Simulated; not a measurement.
# LiGeN: from a guess to a relaxed structure, part 2 of 2

Aim: relax a trial structure of LiGeN and see where it ends.

DFT PBE, scalar-relativistic, plane waves, PAW.

## Step 4: Second relaxation, mesh chosen anew

Input file input.yaml:

```yaml
crystal:
  lattice:
    - [3.8960413106, 0.0, 0.0]
    - [-1.9480206553, 3.3740707492, 0.0]
    - [0.0, 0.0, 2.9096184151]
  atoms:
    - { symbol: Li, position: [0.3333333333, 0.6666666667, 0.5] }
    - { symbol: Ge, position: [0.6666666667, 0.3333333333, 0.5] }
    - { symbol: "N", position: [0.0, 0.0, 0.0] }
basis:
  ecutwfc: 420
kpoints:
  mp_grid: { grid: [12, 12, 16] }
hamiltonian:
  xc: pbe
scf:
  occupations: { method: gaussian, width: 0.1 }
output:
  forces: true
  stress: true
  eigenvalues: true
relax:
  adjacent_minimum: "off"
  f_tol: 0.01
  max_steps: 80
  cell: { stress_tol: 0.05 }
```

Launch:

```console
> dft run input.yaml --threads 1 --pin off --max-ram 2560MiB --backend cpu --events-out ev --progress --plain --runs-dir out
```

What it wrote, cut to the lines that bear on the results:

```text
Warning: RAYON_NUM_THREADS=1 ignored (pool sized by the plan → 1); use --threads N
[...]
Pseudopotentials: kind: paw
Pseudopotential: Li, paw, valence charge 3, recommended cutoff 420 eV (normal), Li.paw
Pseudopotential: Ge, paw, valence charge 14, recommended cutoff 420 eV (normal), Ge.paw
Pseudopotential: N, paw, valence charge 5, recommended cutoff 420 eV (normal), N.paw
Functional definition: PBE
[...]
Crystal: 3 atoms, lattice volume = 38.248 Å³
[...]
  F+E_penalty+E_count = -4880.22636452 eV   max|allowed force component| = 3.207e-16 eV/Å   (the final SCF, on the basis selected at the relaxed cell)
  cell:  # Å, volume = 38.2483 Å³
    - [3.8942848942856223, 3.563248381413382e-33, 0.0]
    - [-1.9471424471428112, 3.372549648025346, 0.0]
    - [0.0, 0.0, 2.9122328304840943]
  atoms:
    - { symbol: Li, position: [0.3333333333333333, 0.6666666666666666, 0.5] }
    - { symbol: Ge, position: [0.6666666666666666, 0.3333333333333333, 0.5] }
    - { symbol: N, position: [-4.930962740734419e-34, -1.518970393690172e-33, 0.0] }
```

Wall time 43 s (1 thread of Arm Neoverse V1, shared host); peak memory 0.41 GiB.

Relaxation path:

```csv
step,E - E(step 1) (eV/cell),largest force component (eV/Å),pressure (GPa),volume (Å³)
1,0.0000,0.0000,-0.01,38.25
2,0.0000,0.0000,-0.06,38.27
3,0.0000,0.0000,-0.01,38.25
4,0.0000,0.0000,-0.01,38.25
```

Step 1 is the start. Step 4 repeats the geometry before it on a plane-wave basis chosen anew for that cell, so its energy need not be comparable with the rows above.

|  | before | after | change |
| --- | --- | --- | --- |
| a (Å) | 3.896 | 3.894 | 0.0 % |
| b (Å) | 3.896 | 3.894 | 0.0 % |
| c (Å) | 2.910 | 2.912 | +0.1 % |
| volume (Å³/atom) | 12.75 | 12.75 | 0.0 % |
| shortest distance (Å) | 2.249 | 2.248 | 0.0 % |
| space group (0.01 Å) | P-6m2 | P-6m2 | same |

Forces and stress were held to the start's 12 operations: a distortion of lower symmetry was not tested.

## Step 5: Outcome

The summary covers parts 1 to 2. Changes of volume or cell count from the first structure of part 1.

| quantity | value |
| --- | --- |
| symmetry at the end (tolerance 0.05 Å) | space group P-6m2 (No. 187) |
| conventional cell | a = 3.894 Å, b = 3.894 Å, c = 2.912 Å, α = 90.00°, β = 90.00°, γ = 120.00° |
| volume | 12.75 Å³/atom |
| energy over the elements (uncorrected; H, N, O, F and Cl as molecules) | +1.15 eV/atom |
| gap on the mesh | none (metal) |

What this shows: The space group P-6m2 (No. 187) is kept, and the volume per atom shrinks by 12.7 % from the first guess. The formation energy is positive, so the separate elements lie lower. No finished test with a distortion of lower symmetry is shown, so the end may be a saddle point.
